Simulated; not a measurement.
# MoPt2: one candidate structure, part 2 of 3

Where does MoPt2 go from the start given, structure reported for this formula (Immm, No. 71)?

DFT PBE, scalar-relativistic, plane waves, PAW. Earlier steps stand in the parts before.

### Step 3. Coarse relaxation

input.yaml

```yaml
crystal:
  lattice:
    - [-1.374, 1.9575, 4.119]
    - [1.374, -1.9575, 4.119]
    - [1.374, 1.9575, -4.119]
  atoms:
    - { symbol: Mo, position: [0.0, 0.0, 0.0] }
    - { symbol: Pt, position: [0.353, 0.353, 0.0] }
    - { symbol: Pt, position: [0.647, 0.647, 0.0] }
basis:
  ecutwfc: 420
kpoints:
  mp_grid: { grid: [8, 8, 8] }
hamiltonian:
  xc: pbe
scf:
  occupations: { method: gaussian, width: 0.1 }
  lower_state_search: "off"
output:
  forces: true
  stress: true
  eigenvalues: true
relax:
  adjacent_minimum: "off"
  f_tol: 0.04
  max_steps: 70
  cell: { stress_tol: 0.4 }
```

Launch:

```bash
dft run input.yaml --threads 1 --pin off --max-ram 2560MiB --backend cpu --events-out ev --progress --plain --runs-dir out
```

The program printed:

```text
Warning: RAYON_NUM_THREADS=1 ignored (pool sized by the plan → 1); use --threads N
basis.fft_grid_basis auto: the FFT boxes are laid along the combinations [[1, 0, 1], [0, 1, 1], [0, 0, 1]] of the cell's own vectors, 3.915, 2.748 and 4.763 Å long. The dense box has 27×20×32 points. Along the cell's own vectors, as sized, it would have 32×32×32, 1.90 times as many. Of the 8 symmetry operations that the crystal satisfies within crystal.symmetry.tolerance (time reversal apart; of a slab, those that keep its plane) the dense box along the cell's own vectors carries 8, and the one as laid loses 6 of those. basis.fft_grid_basis: typed keeps the cell's own vectors: state it where this run's energies or levels are differenced outside the engine with another run's, or held beside a run that keeps those vectors.
Engine: dft, aarch64-unknown-linux-gnu
Pseudopotentials: kind: paw
Pseudopotential: Mo, paw, valence charge 14, recommended cutoff 420 eV (normal), Mo.paw
Pseudopotential: Pt, paw, valence charge 18, recommended cutoff 420 eV (normal), Pt.paw
Functional definition: PBE
  parameter kappa = 0.804
  parameter beta = 0.06672455060314922
  exchange = pbe_x(kappa = kappa, mu = beta*pi^2/3)
  correlation = pbe_c(beta = beta)
Crystal: 3 atoms, lattice volume = 44.314 Å³
Basis set: ecut = 420 eV, 851 PW (Γ), FFT grids on a1+a3, a2+a3, a3, exchange–correlation on 54×40×64 points (8 copies of the dense FFT grid, shifted against one another)
Bands: 30, of which v1, the nominal top of the filled ones, is band 25 counted from 1 (24 counted from 0)
Symmetry: 8 space group operations
Space group: Immm (ITA 71), of the structure as read, at distance tolerance 3.5e-5 Å
k-points: 95 of 512
Non-local potential: Mo, projectors of the file, l = 0: 3, l = 1: 2, l = 2: 2, l = 3: 1
Non-local potential: Pt, projectors of the file, l = 0: 3, l = 1: 2, l = 2: 2, l = 3: 1
PAW form: soft (Blöchl's): semilocal exchange-correlation on the pseudo side does not see the compensation charge
PAW one-centre angular grid: Mo, 590 points (default); XC on 64 Gauss nodes
PAW one-centre angular grid: Pt, 590 points (default); XC on 64 Gauss nodes
Initial density: superposition of atomic densities (neutral atoms: chi_scale 0, normalization atom), corrected by the library's trained network
Initial wavefunctions: pseudopotential atomic-orbital guess
Functional: x = pbe(κ = 0.804, μ = 0.2195149727645171), c = pbe(β = 0.06672455060314922)
SCF iter   1: F=—  HF=-30002.484441 eV  |F-HF|=—  |Δ(HF+E_count)|=         —  Δρ=6.17e-3  dr2=7.70e-3  ethr=1.77e-3  ⟨swp⟩=5.5  Hψ=10609  notcnv=0
preconditioner: auto → Kerker (q_TF=auto, 2.784 Å⁻¹)  [metal: Δε(μ)=0.017 eV  Ē_g=6.593 eV  σ=0.100 eV  W_gap=0.10  n_scr=10 (ndim 8)  ℏωp=28.4 eV  f_vac=0.000  D(μ)=2.20/eV (n_scr^D=18)]
SCF iter   2: F=—  HF=-30002.486317 eV  |F-HF|=—  |Δ(HF+E_count)|=   1.88e-3  Δρ=3.43e-3  dr2=2.40e-3  ethr=1.54e-5  ⟨swp⟩=1.9  Hψ=4239  notcnv=0
SCF iter   3: F=—  HF=-30002.486608 eV  |F-HF|=—  |Δ(HF+E_count)|=   2.91e-4  Δρ=3.57e-4  dr2=4.59e-5  ethr=4.80e-6  ⟨swp⟩=2.5  Hψ=4588  notcnv=0
SCF iter   4: F=—  HF=-30002.486613 eV  |F-HF|=—  |Δ(HF+E_count)|=   5.48e-6  Δρ=7.40e-5  dr2=1.88e-6  ethr=9.19e-8  ⟨swp⟩=2.2  Hψ=3860  notcnv=0
SCF iter   5: F=—  HF=-30002.486613 eV  |F-HF|=—  |Δ(HF+E_count)|=   7.62e-8  Δρ=1.78e-5  dr2=1.65e-7  ethr=3.76e-9  ⟨swp⟩=2.4  Hψ=4817  notcnv=0
SCF iter   6: F=-30002.486613 eV  HF=-30002.486613 eV  |F-HF|=2.91e-9  |Δ(HF+E_count)|=   2.07e-8  Δρ=4.03e-6  dr2=7.93e-9  ethr=2.00e-10  ⟨swp⟩=5.2  Hψ=9766  notcnv=0
SCF 1 converged in 6 iterations: F = -30002.486613 eV  dr2 = 7.93e-9
relax step   1: F+E_penalty+E_count = -30002.48661331 eV  Δ(F+E_penalty+E_count) = +0.000e0 eV  max|allowed force component| = 5.124e0 eV/Å  Δτ_max = 0.0000 Å  P = +21.708 GPa  Ω = 44.314 Å³  (6 SCF iters, dr2 threshold 1.00e-7 eV, accepted)
Crystal: 3 atoms, lattice volume = 47.387 Å³
Basis set: ecut = 420 eV, 941 PW (Γ), FFT grids on a1+a3, a2+a3, a3, exchange–correlation on 54×40×64 points (8 copies of the dense FFT grid, shifted against one another)
Initial density: handed on by an earlier stage of this run
Initial wavefunctions: those handed on with the density
iter 1 solved again at ethr=1.08e-3 eV; its pass at ethr=3.10e-3 eV (dr2=5.38e-1 eV) is discarded
SCF iter   1: F=—  HF=-30003.110479 eV  |F-HF|=—  |Δ(HF+E_count)|=         —  Δρ=3.16e-2  dr2=5.40e-1  ethr=1.08e-3  ⟨swp⟩=1.0  Hψ=13180  notcnv=0
preconditioner: auto → Kerker (q_TF=auto, 2.753 Å⁻¹)  [metal: Δε(μ)=0.010 eV  Ē_g=6.052 eV  σ=0.100 eV  W_gap=0.06  n_scr=18 (ndim 8)  ℏωp=27.5 eV  f_vac=0.000  D(μ)=1.98/eV (n_scr^D=18)]
SCF iter   2: F=—  HF=-30003.077774 eV  |F-HF|=—  |Δ(HF+E_count)|=   3.27e-2  Δρ=1.74e-2  dr2=1.62e-1  ethr=1.08e-3  ⟨swp⟩=1.0  Hψ=2852  notcnv=0
SCF iter   3: F=—  HF=-30003.065740 eV  |F-HF|=—  |Δ(HF+E_count)|=   1.20e-2  Δρ=2.06e-3  dr2=1.77e-3  ethr=3.24e-4  ⟨swp⟩=1.4  Hψ=2897  notcnv=0
SCF iter   4: F=—  HF=-30003.065666 eV  |F-HF|=—  |Δ(HF+E_count)|=   7.36e-5  Δρ=4.46e-4  dr2=2.06e-4  ethr=3.53e-6  ⟨swp⟩=2.3  Hψ=4745  notcnv=0
SCF iter   5: F=—  HF=-30003.065633 eV  |F-HF|=—  |Δ(HF+E_count)|=   3.28e-5  Δρ=1.07e-4  dr2=6.89e-6  ethr=4.11e-7  ⟨swp⟩=2.1  Hψ=3857  notcnv=0
SCF iter   6: F=—  HF=-30003.065632 eV  |F-HF|=—  |Δ(HF+E_count)|=   7.22e-7  Δρ=2.36e-5  dr2=3.11e-7  ethr=1.38e-8  ⟨swp⟩=2.0  Hψ=3977  notcnv=0
SCF iter   7: F=-30003.065632 eV  HF=-30003.065632 eV  |F-HF|=6.63e-9  |Δ(HF+E_count)|=   3.33e-8  Δρ=5.58e-6  dr2=1.70e-8  ethr=6.00e-10  ⟨swp⟩=4.5  Hψ=9481  notcnv=0
SCF 2 converged in 7 iterations: F = -30003.065632 eV  dr2 = 1.70e-8
relax step   2: F+E_penalty+E_count = -30003.06563245 eV  Δ(F+E_penalty+E_count) = -5.790e-1 eV  max|allowed force component| = 1.153e0 eV/Å  Δτ_max = 0.1960 Å  P = -6.237 GPa  Ω = 47.387 Å³  energy of the carried Pulay correction = -1.435e-3 eV  (7 SCF iters, dr2 threshold 3.00e-7 eV, accepted)
Crystal: 3 atoms, lattice volume = 46.624 Å³
Basis set: ecut = 420 eV, 917 PW (Γ), FFT grids on a1+a3, a2+a3, a3, exchange–correlation on 54×40×64 points (8 copies of the dense FFT grid, shifted against one another)
iter 1 solved again at ethr=5.14e-5 eV; its pass at ethr=3.10e-3 eV (dr2=2.57e-2 eV) is discarded
SCF iter   1: F=—  HF=-30003.155766 eV  |F-HF|=—  |Δ(HF+E_count)|=         —  Δρ=6.86e-3  dr2=2.42e-2  ethr=5.14e-5  ⟨swp⟩=1.0  Hψ=12995  notcnv=0
preconditioner: auto → Kerker (q_TF=auto, 2.760 Å⁻¹)  [metal: Δε(μ)=0.005 eV  Ē_g=6.039 eV  σ=0.100 eV  W_gap=0.03  n_scr=18 (ndim 8)  ℏωp=27.7 eV  f_vac=0.000  D(μ)=2.25/eV (n_scr^D=18)]
SCF iter   2: F=—  HF=-30003.153979 eV  |F-HF|=—  |Δ(HF+E_count)|=   1.79e-3  Δρ=3.73e-3  dr2=7.13e-3  ethr=4.85e-5  ⟨swp⟩=1.0  Hψ=2850  notcnv=0
SCF iter   3: F=—  HF=-30003.153282 eV  |F-HF|=—  |Δ(HF+E_count)|=   6.97e-4  Δρ=4.37e-4  dr2=1.07e-4  ethr=1.43e-5  ⟨swp⟩=1.0  Hψ=2851  notcnv=0
SCF iter   4: F=—  HF=-30003.153272 eV  |F-HF|=—  |Δ(HF+E_count)|=   1.05e-5  Δρ=9.09e-5  dr2=6.05e-6  ethr=2.15e-7  ⟨swp⟩=2.3  Hψ=4274  notcnv=0
iter 5 did not close the SCF: its close was put off for the readings that it lacked (scf_convergence_deferred on its scf_iter line)
SCF iter   5: F=-30003.153271 eV  HF=-30003.153271 eV  |F-HF|=3.80e-8  |Δ(HF+E_count)|=   1.07e-6  Δρ=1.49e-5  dr2=1.16e-7  ethr=1.21e-8  ⟨swp⟩=2.0  Hψ=4071  notcnv=0
SCF iter   6: F=-30003.153271 eV  HF=-30003.153271 eV  |F-HF|=5.79e-9  |Δ(HF+E_count)|=   3.63e-9  Δρ=5.00e-6  dr2=1.32e-8  ethr=2.31e-10  ⟨swp⟩=2.0  Hψ=9577  notcnv=0
SCF 3 converged in 6 iterations: F = -30003.153271 eV  dr2 = 1.32e-8
relax step   3: F+E_penalty+E_count = -30003.15327061 eV  Δ(F+E_penalty+E_count) = -8.764e-2 eV  max|allowed force component| = 5.153e-1 eV/Å  Δτ_max = 0.0390 Å  P = -2.685 GPa  Ω = 46.624 Å³  energy of the carried Pulay correction = -1.088e-3 eV  (6 SCF iters, dr2 threshold 3.00e-7 eV, accepted)
Crystal: 3 atoms, lattice volume = 46.144 Å³
Basis set: ecut = 420 eV, 883 PW (Γ), FFT grids on a1+a3, a2+a3, a3, exchange–correlation on 54×40×64 points (8 copies of the dense FFT grid, shifted against one another)
iter 1 solved again at ethr=1.95e-5 eV; its pass at ethr=3.10e-3 eV (dr2=9.76e-3 eV) is discarded
SCF iter   1: F=—  HF=-30003.171407 eV  |F-HF|=—  |Δ(HF+E_count)|=         —  Δρ=4.34e-3  dr2=9.37e-3  ethr=1.95e-5  ⟨swp⟩=1.1  Hψ=12845  notcnv=0
preconditioner: auto → Kerker (q_TF=auto, 2.765 Å⁻¹)  [metal: Δε(μ)=0.016 eV  Ē_g=6.133 eV  σ=0.100 eV  W_gap=0.09  n_scr=18 (ndim 8)  ℏωp=27.9 eV  f_vac=0.000  D(μ)=2.20/eV (n_scr^D=18)]
SCF iter   2: F=—  HF=-30003.170654 eV  |F-HF|=—  |Δ(HF+E_count)|=   7.53e-4  Δρ=2.35e-3  dr2=2.72e-3  ethr=1.87e-5  ⟨swp⟩=1.0  Hψ=2850  notcnv=0
SCF iter   3: F=—  HF=-30003.170362 eV  |F-HF|=—  |Δ(HF+E_count)|=   2.92e-4  Δρ=2.63e-4  dr2=3.42e-5  ethr=5.43e-6  ⟨swp⟩=1.0  Hψ=2854  notcnv=0
SCF iter   4: F=—  HF=-30003.170363 eV  |F-HF|=—  |Δ(HF+E_count)|=   1.26e-6  Δρ=5.45e-5  dr2=2.22e-6  ethr=6.84e-8  ⟨swp⟩=2.2  Hψ=4284  notcnv=0
iter 5 did not close the SCF: its close was put off for the readings that it lacked (scf_convergence_deferred on its scf_iter line)
SCF iter   5: F=-30003.170363 eV  HF=-30003.170363 eV  |F-HF|=1.53e-8  |Δ(HF+E_count)|=   3.49e-7  Δρ=9.39e-6  dr2=4.23e-8  ethr=4.44e-9  ⟨swp⟩=2.0  Hψ=4067  notcnv=0
SCF iter   6: F=-30003.170363 eV  HF=-30003.170363 eV  |F-HF|=1.90e-9  |Δ(HF+E_count)|=  1.27e-10  Δρ=2.92e-6  dr2=4.40e-9  ethr=8.47e-11  ⟨swp⟩=2.0  Hψ=8920  notcnv=0
SCF 4 converged in 6 iterations: F = -30003.170363 eV  dr2 = 4.40e-9
relax step   4: F+E_penalty+E_count = -30003.17036306 eV  Δ(F+E_penalty+E_count) = -1.709e-2 eV  max|allowed force component| = 3.041e-2 eV/Å  Δτ_max = 0.0247 Å  P = +0.213 GPa  Ω = 46.144 Å³  energy of the carried Pulay correction = -8.665e-4 eV  (6 SCF iters, dr2 threshold 3.00e-7 eV, accepted)
Crystal: 3 atoms, lattice volume = 46.182 Å³
iter 1 solved again at ethr=1.38e-7 eV; its pass at ethr=3.10e-3 eV (dr2=6.90e-5 eV) is discarded
SCF iter   1: F=—  HF=-30003.170733 eV  |F-HF|=—  |Δ(HF+E_count)|=         —  Δρ=3.42e-4  dr2=3.86e-5  ethr=1.38e-7  ⟨swp⟩=3.2  Hψ=13789  notcnv=0
preconditioner: auto → Kerker (q_TF=auto, 2.765 Å⁻¹)  [metal: Δε(μ)=0.008 eV  Ē_g=6.141 eV  σ=0.100 eV  W_gap=0.05  n_scr=18 (ndim 8)  ℏωp=27.9 eV  f_vac=0.000  D(μ)=2.23/eV (n_scr^D=18)]
SCF iter   2: F=—  HF=-30003.170731 eV  |F-HF|=—  |Δ(HF+E_count)|=   1.65e-6  Δρ=1.87e-4  dr2=1.15e-5  ethr=7.72e-8  ⟨swp⟩=1.0  Hψ=2850  notcnv=0
iter 3 did not close the SCF: its close was put off for the readings that it lacked (scf_convergence_deferred on its scf_iter line)
SCF iter   3: F=-30003.170729 eV  HF=-30003.170729 eV  |F-HF|=4.46e-8  |Δ(HF+E_count)|=   1.72e-6  Δρ=2.40e-5  dr2=1.98e-7  ethr=2.30e-8  ⟨swp⟩=2.5  Hψ=4185  notcnv=0
iter 4 did not close the SCF: its close was put off for the readings that it lacked (scf_convergence_deferred on its scf_iter line)
SCF iter   4: F=-30003.170729 eV  HF=-30003.170729 eV  |F-HF|=2.40e-10  |Δ(HF+E_count)|=   8.30e-9  Δρ=4.13e-6  dr2=4.17e-9  ethr=3.96e-10  ⟨swp⟩=2.2  Hψ=4029  notcnv=0
iter 5 did not close the SCF: its close was put off for the readings that it lacked (scf_convergence_deferred on its scf_iter line)
SCF iter   5: F=-30003.170729 eV  HF=-30003.170729 eV  |F-HF|=5.09e-11  |Δ(HF+E_count)|=  2.98e-10  Δρ=6.73e-7  dr2=1.85e-10  ethr=8.33e-12  ⟨swp⟩=2.5  Hψ=4506  notcnv=0
SCF iter   6: F=-30003.170729 eV  HF=-30003.170729 eV  |F-HF|=1.09e-11  |Δ(HF+E_count)|=  3.64e-12  Δρ=1.43e-7  dr2=1.11e-11  ethr=1.00e-12  ⟨swp⟩=1.0  Hψ=6098  notcnv=0
SCF 5 converged in 6 iterations: F = -30003.170729 eV  dr2 = 1.11e-11
relax step   5: F+E_penalty+E_count = -30003.17072928 eV  Δ(F+E_penalty+E_count) = -3.662e-4 eV  max|allowed force component| = 8.214e-4 eV/Å  Δτ_max = 0.0004 Å  P = -0.023 GPa  Ω = 46.182 Å³  energy of the carried Pulay correction = -8.843e-4 eV  (6 SCF iters, dr2 threshold 3.00e-7 eV, accepted)
Basis set: ecut = 420 eV, 883 PW (Γ), FFT grids on a1+a3, a2+a3, a3, exchange–correlation on 54×40×72 points (8 copies of the dense FFT grid, shifted against one another)
Initial wavefunctions: pseudopotential atomic-orbital guess (no wavefunctions were taken with the density)
iter 1 solved again at ethr=3.67e-8 eV; its pass at ethr=3.10e-3 eV (dr2=1.84e-5 eV) is discarded
SCF iter   1: F=—  HF=-30003.171481 eV  |F-HF|=—  |Δ(HF+E_count)|=         —  Δρ=1.64e-4  dr2=1.05e-6  ethr=3.67e-8  ⟨swp⟩=3.0  Hψ=17230  notcnv=0
preconditioner: auto → Kerker (q_TF=auto, 2.765 Å⁻¹)  [metal: Δε(μ)=0.008 eV  Ē_g=6.140 eV  σ=0.100 eV  W_gap=0.04  n_scr=18 (ndim 8)  ℏωp=27.9 eV  f_vac=0.000  D(μ)=2.23/eV (n_scr^D=18)]
SCF iter   2: F=—  HF=-30003.171493 eV  |F-HF|=—  |Δ(HF+E_count)|=   1.22e-5  Δρ=8.46e-5  dr2=2.73e-7  ethr=2.09e-9  ⟨swp⟩=1.1  Hψ=3052  notcnv=0
iter 3 did not close the SCF: its close was put off for the readings that it lacked (scf_convergence_deferred on its scf_iter line)
SCF iter   3: F=-30003.171497 eV  HF=-30003.171497 eV  |F-HF|=1.15e-9  |Δ(HF+E_count)|=   3.98e-6  Δρ=2.85e-6  dr2=1.16e-9  ethr=5.47e-10  ⟨swp⟩=3.0  Hψ=5234  notcnv=0
iter 4 did not close the SCF: its close was put off for the readings that it lacked (scf_convergence_deferred on its scf_iter line)
SCF iter   4: F=-30003.171497 eV  HF=-30003.171497 eV  |F-HF|=1.46e-11  |Δ(HF+E_count)|=   1.62e-9  Δρ=4.57e-7  dr2=4.13e-11  ethr=2.31e-12  ⟨swp⟩=2.0  Hψ=3925  notcnv=0
iter 5 did not close the SCF: its close was put off for the readings that it lacked (scf_convergence_deferred on its scf_iter line)
SCF iter   5: F=-30003.171497 eV  HF=-30003.171497 eV  |F-HF|=7.28e-12  |Δ(HF+E_count)|=  2.18e-11  Δρ=1.03e-7  dr2=4.22e-12  ethr=1.00e-12  ⟨swp⟩=1.0  Hψ=2850  notcnv=0
iter 6 did not close the SCF: its close was put off for the readings that it lacked (scf_convergence_deferred on its scf_iter line)
SCF iter   6: F=-30003.171497 eV  HF=-30003.171497 eV  |F-HF|=3.64e-12  |Δ(HF+E_count)|=  7.28e-12  Δρ=2.06e-8  dr2=2.44e-13  ethr=1.00e-12  ⟨swp⟩=1.0  Hψ=2850  notcnv=0
SCF iter   7: F=-30003.171497 eV  HF=-30003.171497 eV  |F-HF|=1.09e-11  |Δ(HF+E_count)|=  3.64e-12  Δρ=3.10e-9  dr2=3.81e-15  ethr=1.00e-12  ⟨swp⟩=1.0  Hψ=6080  notcnv=0
SCF 6 converged in 7 iterations: F = -30003.171497 eV  dr2 = 3.81e-15
relax step   6: F+E_penalty+E_count = -30003.17149678 eV  Δ(F+E_penalty+E_count) = -7.675e-4 eV  max|allowed force component| = 8.599e-4 eV/Å  Δτ_max = 0.0000 Å  P = -0.041 GPa  Ω = 46.182 Å³  stress off target by 8.10e-2 GPa  SCF on the basis re-selected at this cell (its energy is not comparable with the rows above)  (7 SCF iters)
basis re-selected at this cell: Δ(F+E_penalty+E_count) = -7.675e-4 eV, ΔP = -0.018 GPa vs the last step (what re-selecting the basis moved, of the pressure what is left beyond the Pulay correction that the steps carried, after the strain that the cell walked since its last selection, with what the two solves' SCF thresholds leave and, on support functions, any second-order correction that the steps lacked; it is no measure of the basis error at this ecutwfc). The dense FFT grid was sized anew with the basis: this SCF ran on 27×20×36 points, the steps before it on 27×20×32, so part of this shift can come from that change (see relax.cell in the input reference). This SCF's stress stands 8.10e-2 GPa from its target on what of the cell is left free (relax.cell.stress_tol is 4.00e-1 GPa) and its largest allowed force component is 8.60e-4 eV/Å (relax.f_tol is 4.00e-2 eV/Å): within both
SCF converged after 7 iterations
Free energy (F): -30003.171497 eV
Harris-Foulkes:  -30003.171497 eV  (|F-HF|=1.09e-11)
Internal energy: -30003.160336 eV  (E = F + TS)
E sigma→0 (E₀):  -30003.165916 eV
Entropy (-TS):   -0.011161 eV (-3.720 meV/atom)
Fermi energy:    22.636079 eV
--- Per-component energies (eV) ---
  E_band       = -335.115710
  E_kinetic    = 1715.361678
  E_local      = -3828.899657  (includes V_loc(G=0)·N_el)
  E_nonlocal   = 539.131393
  E_hartree    = 1397.859790
  E_xc         = -708.172034
  E_vxc        = -836.203838  (∫ρ·V_xc dr)
  E_paw        = -22108.356387  (= ΣΔE_a)
  E_vpaw       = -720.225303  (= ΣTr[D̂ρ^β])
  E_aug_tail   = 0.000439  (compensation charges beyond the density's cutoff)
  E_ewald      = -7010.085558
  E_smearing   = -0.011161  (= −TS)
  E_closure    = 0.000000  (closes the sum)
  Σ components = -30003.171497   (vs F -30003.171497, Δ=0.00e0)
--- Forces (eV/Å), atoms counted from 1 ---
  atom   1  Mo     0.00000000    -0.00000000    -0.00000000
  atom   2  Pt     0.00000000     0.00000000     0.00085992
  atom   3  Pt     0.00000000    -0.00000000    -0.00085992
  max |Σ_I F_I| component: 1.73e-18 eV/Å
--- Stress (GPa, compression-positive) ---
       -0.032054       0.000000       0.000000
        0.000000      -0.081037      -0.000000
        0.000000      -0.000000      -0.008759
  P = ⅓ Tr σ = -0.0406 GPa (-0.406 kbar)
--- Band table (eV; the first three rows and the last of 95) ---
  k-point 0: bands = ["-76.2237", "-76.1999", "-38.8830", "-30.5748", "-30.5189", "-30.3557", "-30.3489", "-30.3007", "-30.2437", "-13.0000", "-12.9549", "-12.4350", "13.0364", "16.5953", "17.3587", "17.7858", "18.0305", "18.5644", "18.8361", "19.0868", "19.8248", "20.3501", "20.6115", "20.6266", "21.4950", "21.8596", "23.5891", "24.5122", "26.7631", "28.9698"]
  k-point 1: bands = ["-76.2210", "-76.1996", "-38.8703", "-30.5715", "-30.5084", "-30.3618", "-30.3611", "-30.3154", "-30.2820", "-12.9861", "-12.9461", "-12.5547", "13.6418", "16.9782", "17.6290", "17.6864", "17.7068", "18.5153", "18.5495", "18.9843", "19.7873", "19.9733", "20.5570", "20.6147", "21.9738", "22.2452", "23.3413", "24.4716", "27.8622", "29.3455"]
  k-point 2: bands = ["-76.2143", "-76.1989", "-38.8391", "-30.5607", "-30.4875", "-30.4127", "-30.4064", "-30.3478", "-30.3239", "-12.9544", "-12.9220", "-12.8351", "14.9975", "17.0409", "17.2159", "17.7104", "17.8737", "18.6412", "18.6909", "19.0002", "19.4897", "20.0272", "20.8682", "21.1677", "22.1291", "22.6942", "23.2188", "23.7781", "27.4509", "29.0936"]
  k-point 94: bands = ["-76.2167", "-76.2070", "-38.8845", "-30.5352", "-30.4944", "-30.4260", "-30.3393", "-30.3135", "-30.2308", "-13.0104", "-12.9521", "-12.4341", "15.0600", "15.4858", "16.0729", "16.5224", "17.6371", "18.7818", "18.9015", "19.6497", "19.7436", "20.5711", "20.6955", "20.9440", "21.8225", "24.1117", "24.1768", "24.3690", "24.6332", "24.8575"]
--- Relaxed structure (5 steps of the walk, 5 accepted, 1 SCFs on fresh bases) ---
  F+E_penalty+E_count = -30003.17149678 eV   max|allowed force component| = 8.599e-4 eV/Å   (the final SCF, on the basis selected at the relaxed cell)
  cell:  # Å, volume = 46.1821 Å³
    - [-1.3910667742240368, 1.984995184101501, 4.181248205863665]
    - [1.3910667742240368, -1.984995184101501, 4.181248205863665]
    - [1.3910667742240368, 1.984995184101501, -4.181248205863665]
  atoms:
    - { symbol: Mo, position: [2.1934979616523312e-21, 2.193497961652522e-21, -1.9061788250413955e-34] }
    - { symbol: Pt, position: [0.336879548188416, 0.336879548188416, -7.514922156272033e-19] }
    - { symbol: Pt, position: [0.6631204518115841, 0.6631204518115841, 4.110245847788385e-18] }
```

Wall time 38 s (1 thread of Arm Neoverse V1, shared host); peak memory 0.4 GiB.

Relaxation path:

```csv
step,energy from step 1 (eV/cell),largest force component (eV/Å),pressure (GPa),volume (Å³)
1,0.0000,5.1237,21.71,44.31
2,-0.5790,1.1527,-6.24,47.39
3,-0.6667,0.5153,-2.68,46.62
4,-0.6838,0.0304,0.21,46.14
5,-0.6841,0.0008,-0.02,46.18
6,-0.6849,0.0009,-0.04,46.18
```

Step 1 is the start. Step 6 repeats the geometry before it on a plane-wave basis chosen anew for that cell, so its energy need not be comparable with the rows above.

Lengths and angles in the start's conventional setting:

|  | before | after | change |
| --- | --- | --- | --- |
| a (Å) | 2.748 | 2.782 | +1.2 % |
| b (Å) | 3.915 | 3.970 | +1.4 % |
| c (Å) | 8.238 | 8.362 | +1.5 % |
| volume (Å³/atom) | 14.77 | 15.39 | +4.2 % |
| shortest distance (Å) | 2.422 | 2.728 | +12.6 % |
| space group (0.01 Å) | Immm | Immm | same |

The run keeps the 8 symmetry operations of the start, so it could not have lowered the symmetry.

(Continued in part 3 of 3.)
